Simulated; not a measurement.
# WO (septet): wave-function methods side by side, def2-SVP, part 2 of 2

Gaussian basis; def2-SVP, core rule «outside noble gas», up to 5 orbitals frozen. Earlier steps stand in the parts before.

## 7. CCSDT(Q) on UHF

Contents of in.yaml:

```yaml
crystal:
  periodic: [false, false, false]
  atoms:
    - {symbol: W, position_ang: [0.000000, 0.000000, 0.000000]}
    - {symbol: O, position_ang: [0.000000, 0.000000, 1.703200]}
basis:
  gaussian: {orbitals: def2-SVP}
magnetization: {spin_polarized: true, initial_magnetization: 6}
correlation: {method: ccsdt_q, electrons: outside_noble_gas}
```

On the command line:

```bash
dft run in.yaml --threads 1 --pin off --events-out ev --progress --plain --max-ram 2393MiB
```

What it wrote, shortened:

```text
Functional definition: HF
  name "HF"
  cite "Fock, Z. Phys. 61, 126 (1930) doi:10.1007/BF01340294"
  parent pbe
[...]
812 factors; integrals over basis functions are off by at most 1.6e-7 eV
[...]
mean field -3838.07511348 eV, -141.0466588795 hartree, gradient 1.7e-6 eV, S^2 12.009967; 26 other end points of the search recorded, 0 dependent functions left out
determinant -3838.07511348 eV, -141.0466588795 hartree, with singles and doubles -3844.28486260 eV, -141.2748629505 hartree
determinant -3837.63645433 eV, -141.0305384534 hartree, with singles and doubles -3843.83556986 eV, -141.2583517470 hartree
determinant -3836.80537286 eV, -140.9999967726 hartree, with singles and doubles -3842.86959875 eV, -141.2228529634 hartree
determinant -3836.39107633 eV, -140.9847716557 hartree, with singles and doubles -3842.41131617 eV, -141.2060113892 hartree
[...]
determinant -3834.88948428 eV, -140.9295891659 hartree, with singles and doubles -3840.95035552 eV, -141.1523220756 hartree
determinant -3838.07511348 eV, -141.0466588795 hartree, with singles and doubles -3844.28851290 eV, -141.2749970967 hartree
determinant -3837.63645433 eV, -141.0305384534 hartree, with singles and doubles -3843.83759516 eV, -141.2584261754 hartree
5 core orbitals not correlated: weight in the atoms' cores, before any rotation towards them, 0.967 or more for the frozen orbitals, at most 0.027 for the correlated occupied ones
reference -3838.07511348 eV, -141.0466588795 hartree; 9, 3 occupied and 32, 38 virtual orbitals, 812 factors
second order -5.74534061 eV of doubles, -0.00000000 eV of singles
cycle   1  -5.96979609 eV  change   -2.2e-1 eV  update   8.9e-2
[...]
cycle  33  -6.39188745 eV  change   -6.2e-7 eV  update   5.9e-7
perturbative correction -0.01077116 eV, -0.0003958327 hartree
Total energy: -3844.47777208 eV, -141.2819522433 hartree
```

Wall time 49 s (1 thread of Arm Neoverse V2, shared host); peak memory 0.49 GiB.

From the report: ⟨S²⟩ of the determinant 12.010 (pure septet: 12.00); correlation -6.4027 eV; T1 0.023; largest double amplitude 0.06.

## 8. CASSCF and MRCISD+Q, 12 electrons in 10 orbitals

Contents of in.yaml:

```yaml
crystal:
  periodic: [false, false, false]
  atoms:
    - {symbol: W, position_ang: [0.000000, 0.000000, 0.000000]}
    - {symbol: O, position_ang: [0.000000, 0.000000, 1.703200]}
basis:
  gaussian: {orbitals: def2-SVP}
magnetization: {spin_polarized: false, initial_magnetization: 6}
correlation: {method: fic_mrcisd_q, electrons: outside_noble_gas, active_space: {window: {electrons: 12, orbitals: 10}, shells: [{species: O, l: s, shell: 2}, {species: O, l: p, shell: 2}, {species: W, l: s, shell: 6}, {species: W, l: d, shell: 5}]}}
```

Same command.

What it wrote, shortened:

```text
Functional definition: HF
  name "HF"
  cite "Fock, Z. Phys. 61, 126 (1930) doi:10.1007/BF01340294"
  parent pbe
[...]
812 factors; integrals over basis functions are off by at most 1.6e-7 eV
[...]
mean field -3837.85392109 eV, -141.0385302091 hartree, gradient 2.0e-6 eV, S^2 12.000000; 18 other end points of the search recorded, 0 dependent functions left out
reference -3837.85392109 eV, -141.0385302091 hartree; 14, 8 occupied and 32, 38 virtual orbitals, 812 factors
state -3838.41573319 eV, -141.0591764229 hartree
contracted CI cycle   1: correlation 0.00000000 eV, 0.0000000000 hartree, residual 2.42e1 eV
contracted CI cycle   2: correlation -5.26816335 eV, -0.1936014321 hartree, residual 4.39e0 eV
contracted CI cycle   3: correlation -5.48411462 eV, -0.2015374949 hartree, residual 9.80e-1 eV
contracted CI cycle   4: correlation -5.49795437 eV, -0.2020460964 hartree, residual 2.83e-1 eV
contracted CI cycle   5: correlation -5.49909888 eV, -0.2020881564 hartree, residual 7.61e-2 eV
contracted CI cycle   6: correlation -5.49919268 eV, -0.2020916034 hartree, residual 2.54e-2 eV
contracted CI cycle   7: correlation -5.49920241 eV, -0.2020919611 hartree, residual 8.14e-3 eV
contracted CI cycle   8: correlation -5.49920351 eV, -0.2020920015 hartree, residual 3.01e-3 eV
contracted CI cycle   9: correlation -5.49920367 eV, -0.2020920074 hartree, residual 1.12e-3 eV
state -3838.41573319 eV, -141.0591764229 hartree; corrected -3844.29973792 eV, -141.2754096087 hartree
Total energy: -3844.29973792 eV, -141.2754096087 hartree
Checks for a lower state left out: starts, orbital_swaps
```

It took 6.5 s on 1 thread of Arm Neoverse V2, shared host; peak memory 0.55 GiB.

From the report: 304 determinants; active occupations 2.00, 2.00, 1.98, 1.00, 1.00, 1.00, 1.00, 1.00, 1.00, 0.02.

## 9. CASSCF and MRCISD+Q(relaxed), 12 electrons in 10 orbitals

Contents of in.yaml:

```yaml
crystal:
  periodic: [false, false, false]
  atoms:
    - {symbol: W, position_ang: [0.000000, 0.000000, 0.000000]}
    - {symbol: O, position_ang: [0.000000, 0.000000, 1.703200]}
basis:
  gaussian: {orbitals: def2-SVP}
magnetization: {spin_polarized: false, initial_magnetization: 6}
correlation: {method: fic_mrcisd_q_relaxed, electrons: outside_noble_gas, active_space: {window: {electrons: 12, orbitals: 10}, shells: [{species: O, l: s, shell: 2}, {species: O, l: p, shell: 2}, {species: W, l: s, shell: 6}, {species: W, l: d, shell: 5}]}}
```

The command is unchanged.

What it wrote, shortened:

```text
Functional definition: HF
  name "HF"
  cite "Fock, Z. Phys. 61, 126 (1930) doi:10.1007/BF01340294"
  parent pbe
[...]
812 factors; integrals over basis functions are off by at most 1.6e-7 eV
[...]
mean field -3837.85392109 eV, -141.0385302091 hartree, gradient 2.0e-6 eV, S^2 12.000000; 18 other end points of the search recorded, 0 dependent functions left out
reference -3837.85392109 eV, -141.0385302091 hartree; 14, 8 occupied and 32, 38 virtual orbitals, 812 factors
state -3838.41573319 eV, -141.0591764229 hartree
contracted CI cycle   1: correlation -0.00000000 eV, -0.0000000000 hartree, residual 2.42e1 eV
contracted CI cycle   2: correlation -5.26816335 eV, -0.1936014321 hartree, residual 4.54e0 eV
contracted CI cycle   3: correlation -5.48813830 eV, -0.2016853625 hartree, residual 1.31e0 eV
contracted CI cycle   4: correlation -5.51256309 eV, -0.2025829570 hartree, residual 5.16e-1 eV
contracted CI cycle   5: correlation -5.51678760 eV, -0.2027382050 hartree, residual 1.97e-1 eV
contracted CI cycle   6: correlation -5.51744322 eV, -0.2027622986 hartree, residual 9.39e-2 eV
contracted CI cycle   7: correlation -5.51760302 eV, -0.2027681712 hartree, residual 4.34e-2 eV
contracted CI cycle   8: correlation -5.51763804 eV, -0.2027694579 hartree, residual 2.29e-2 eV
contracted CI cycle   9: correlation -5.51764657 eV, -0.2027697714 hartree, residual 1.23e-2 eV
contracted CI cycle  10: correlation -5.51764922 eV, -0.2027698688 hartree, residual 5.96e-3 eV
contracted CI cycle  11: correlation -5.51764981 eV, -0.2027698904 hartree, residual 2.59e-3 eV
contracted CI cycle  12: correlation -5.51764991 eV, -0.2027698941 hartree, residual 1.12e-3 eV
state -3838.41573319 eV, -141.0591764229 hartree; corrected -3844.32405493 eV, -141.2763032421 hartree
Total energy: -3844.32405493 eV, -141.2763032421 hartree
Checks for a lower state left out: starts, orbital_swaps
```

Run time: 8 s. Hardware: 1 thread of Arm Neoverse V2, shared host; peak memory 0.56 GiB.

From the report: 304 determinants; active occupations 2.00, 2.00, 1.98, 1.00, 1.00, 1.00, 1.00, 1.00, 1.00, 0.02.

## 10. CASSCF and NEVPT2, 12 electrons in 10 orbitals

Contents of in.yaml:

```yaml
crystal:
  periodic: [false, false, false]
  atoms:
    - {symbol: W, position_ang: [0.000000, 0.000000, 0.000000]}
    - {symbol: O, position_ang: [0.000000, 0.000000, 1.703200]}
basis:
  gaussian: {orbitals: def2-SVP}
magnetization: {spin_polarized: false, initial_magnetization: 6}
correlation: {method: sc_nevpt2, electrons: outside_noble_gas, active_space: {window: {electrons: 12, orbitals: 10}, shells: [{species: O, l: s, shell: 2}, {species: O, l: p, shell: 2}, {species: W, l: s, shell: 6}, {species: W, l: d, shell: 5}]}}
```

Launched as before.

What it wrote, shortened:

```text
Functional definition: HF
  name "HF"
  cite "Fock, Z. Phys. 61, 126 (1930) doi:10.1007/BF01340294"
  parent pbe
[...]
812 factors; integrals over basis functions are off by at most 1.6e-7 eV
[...]
mean field -3837.85392109 eV, -141.0385302091 hartree, gradient 2.0e-6 eV, S^2 12.000000; 18 other end points of the search recorded, 0 dependent functions left out
reference -3837.85392109 eV, -141.0385302091 hartree; 14, 8 occupied and 32, 38 virtual orbitals, 812 factors
state -3838.41573319 eV, -141.0591764229 hartree
state -3838.41573319 eV, -141.0591764229 hartree; corrected -3843.22060011 eV, -141.2357520255 hartree
Total energy: -3843.22060011 eV, -141.2357520255 hartree
Checks for a lower state left out: starts, orbital_swaps
```

Wall time 3.2 s (1 thread of Arm Neoverse V2, shared host).

From the report: 304 determinants; active occupations 2.00, 2.00, 1.98, 1.00, 1.00, 1.00, 1.00, 1.00, 1.00, 0.02.

## 11. Natural occupations

Natural occupations of the CASSCF valence state about the gap (report; correlated orbitals 4 to 10): 1.003, 1.001, 1.000, 1.000, 1.000, 0.999, 0.019. The count of effectively unpaired electrons, Σ n²(2 − n)², is 6.00; a single determinant of this spin has 6.

## 12. The ladder

No level here is safe as a reference; RCCSDT(Q) serves as a yardstick only. Rows without a time come out of other runs: HF, MP2 and CCSD of CCSD(T), CCSDT of CCSDT(Q), CASSCF and MRCISD of the multireference runs.

Differences are taken before rounding.

| method | energy from the lowest RHF (kcal/mol) | from RCCSDT(Q) (kcal/mol) | time |
| --- | --- | --- | --- |
| RHF | 0.00 | +150.49 |  |
| UHF | -5.10 | +145.39 |  |
| RMP2 | -135.47 | +15.02 |  |
| UMP2 | -137.59 | +12.90 |  |
| RCCSD | -146.14 | +4.35 |  |
| UCCSD | -148.39 | +2.10 |  |
| RCCSD(T) | -149.73 | +0.76 | 9 s |
| UCCSD(T) | -151.92 | -1.43 | 11 s |
| RCCSDT | -150.32 | +0.17 |  |
| UCCSDT | -152.51 | -2.02 |  |
| RCCSDT(Q) | -150.49 | 0 | 52 s |
| UCCSDT(Q) | -152.75 | -2.27 | 49 s |
| CASSCF valence | -12.96 | +137.53 |  |
| NEVPT2 valence | -123.76 | +26.73 | 3.2 s |
| MRCISD valence | -139.77 | +10.71 |  |
| MRCISD+Q valence | -148.65 | +1.84 | 6.5 s |
| MRCISD+Q(relaxed) valence | -149.21 | +1.28 | 8 s |

Among the levels timed on like hardware and quicker than the yardstick, those that no quicker one beats, quickest first: NEVPT2 valence (3.2 s, +26.73 kcal/mol); MRCISD+Q valence (6.5 s, +1.84 kcal/mol); MRCISD+Q(relaxed) valence (8 s, +1.28 kcal/mol); RCCSD(T) (9 s, +0.76 kcal/mol).

Not comparable, so not listed: CISD (they don't share determinant, frozen orbitals or solution with the rows shown, or repeat one).

## 13. Summary of results

This closing draws on all 2 parts.

| quantity | value |
| --- | --- |
| RCCSDT(Q) below the RHF energy | -6.5258 eV |
| RMP2 from RCCSDT(Q) | +15.02 kcal/mol |
| UMP2 from RCCSDT(Q) | +12.90 kcal/mol |
| RCCSD from RCCSDT(Q) | +4.35 kcal/mol |
| RCCSD(T) from RCCSDT(Q) | +0.76 kcal/mol |
| UCCSD(T) from RCCSDT(Q) | -1.43 kcal/mol |
| UCCSDT(Q) from RCCSDT(Q) | -2.27 kcal/mol |
| NEVPT2 valence from RCCSDT(Q) | +26.73 kcal/mol |
| MRCISD+Q valence from RCCSDT(Q) | +1.84 kcal/mol |
| MRCISD+Q(relaxed) valence from RCCSDT(Q) | +1.28 kcal/mol |
| T1 diagnostic | 0.025 |
| effectively unpaired electrons | 6.00 |

In words: RCCSD(T) misses by +0.76 kcal/mol, 0.5 % of the correlation energy. CCSD(T) misses by +0.76 kcal/mol on the restricted determinant and by -1.43 kcal/mol on the unrestricted one; the two need not hold the same state or core. One determinant dominates.
